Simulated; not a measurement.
Input file:

```yaml
crystal:
  lattice:
    - [-2.3825, 4.126611, 5.296]
    - [4.765, 0.0, 5.296]
    - [4.765, 8.253222, 0.0]
  atoms:
    - { symbol: Si, position: [0.1053567, 0.5631437, 0.94634] }
    - { symbol: Si, position: [-0.0076172, -0.0046731, 0.2696026] }
    - { symbol: O, position: [0.3309241, 0.4377169, 0.9862859] }
    - { symbol: O, position: [0.9310542, 0.505924, 0.0933418] }
    - { symbol: O, position: [0.9094746, 0.1993428, 0.3399858] }
    - { symbol: O, position: [0.1739897, 0.0494988, 0.1243142] }
    - { symbol: O, position: [0.5763105, 0.9842164, 0.0643021] }
    - { symbol: O, position: [0.5979781, 0.3049775, 0.1430889] }
    - { symbol: Si, position: [0.1166208, 0.5513001, 0.4457016] }
    - { symbol: Si, position: [0.3981191, 0.9370992, 0.5302332] }
    - { symbol: Si, position: [0.0008468, -0.0011373, 0.7732968] }
    - { symbol: O, position: [0.3256437, 0.4441316, 0.4829155] }
    - { symbol: O, position: [0.9184795, 0.5129734, 0.5999072] }
    - { symbol: O, position: [0.8928538, 0.1973224, 0.8490796] }
    - { symbol: O, position: [0.1650171, 0.0633667, 0.6183891] }
    - { symbol: O, position: [0.5855914, 0.988414, 0.5640569] }
    - { symbol: O, position: [0.5975382, 0.294332, 0.6442002] }
    - { symbol: Si, position: [0.6037771, 0.0659698, 0.1990626] }
    - { symbol: Si, position: [0.9070042, 0.4426259, 0.2745593] }
    - { symbol: Si, position: [0.4916261, 0.5065962, 0.5289893] }
    - { symbol: O, position: [0.8173902, 0.9388353, 0.2373452] }
    - { symbol: O, position: [0.4143066, 0.0186325, 0.3404879] }
    - { symbol: O, position: [0.3970639, 0.6975966, 0.597082] }
    - { symbol: O, position: [0.6728735, 0.5483217, 0.3712896] }
    - { symbol: O, position: [0.0783451, 0.4874107, 0.3130188] }
    - { symbol: O, position: [0.1004954, 0.7996752, 0.3945592] }
    - { symbol: Si, position: [0.6087108, 0.0623888, 0.6935019] }
    - { symbol: Si, position: [0.8922209, 0.4353178, 0.7805833] }
    - { symbol: Si, position: [0.5004253, 0.5028455, 0.0166086] }
    - { symbol: O, position: [0.8327263, 0.9353906, 0.7316964] }
    - { symbol: O, position: [0.4154138, 0.0128364, 0.8431897] }
    - { symbol: O, position: [0.4073815, 0.7026457, 0.0928132] }
    - { symbol: O, position: [0.6765044, 0.5589622, 0.8680745] }
    - { symbol: O, position: [0.0773328, 0.4818798, 0.8145126] }
    - { symbol: O, position: [0.0954223, 0.7961562, 0.8945331] }
basis:
  ecutwfc: 500.0
kpoints:
  mp_grid: { grid: [2, 2, 2] }
hamiltonian:
  xc: r2scan
  dispersion: d3bj
  pseudopotentials: { kind: paw, paw: { folder: soft_1 } }
scf:
  occupations: { method: gaussian, width: 0.05 }
  lower_state_search: "off"
relax:
  f_tol: 0.03
  max_steps: 60
  adjacent_minimum: "off"
```

Command:

```bash
$ dft run input.yaml --threads 4 --pin off --max-ram 10240MiB --backend cpu --events-out ev --progress --plain --runs-dir out
```

Hardware: 4 threads of Arm Neoverse V2 (shared host).

Question: Roughly how long does this run take, and how much memory?

Answer: 4.4 min, with a peak of 2.4 GiB, for 14 ionic steps.
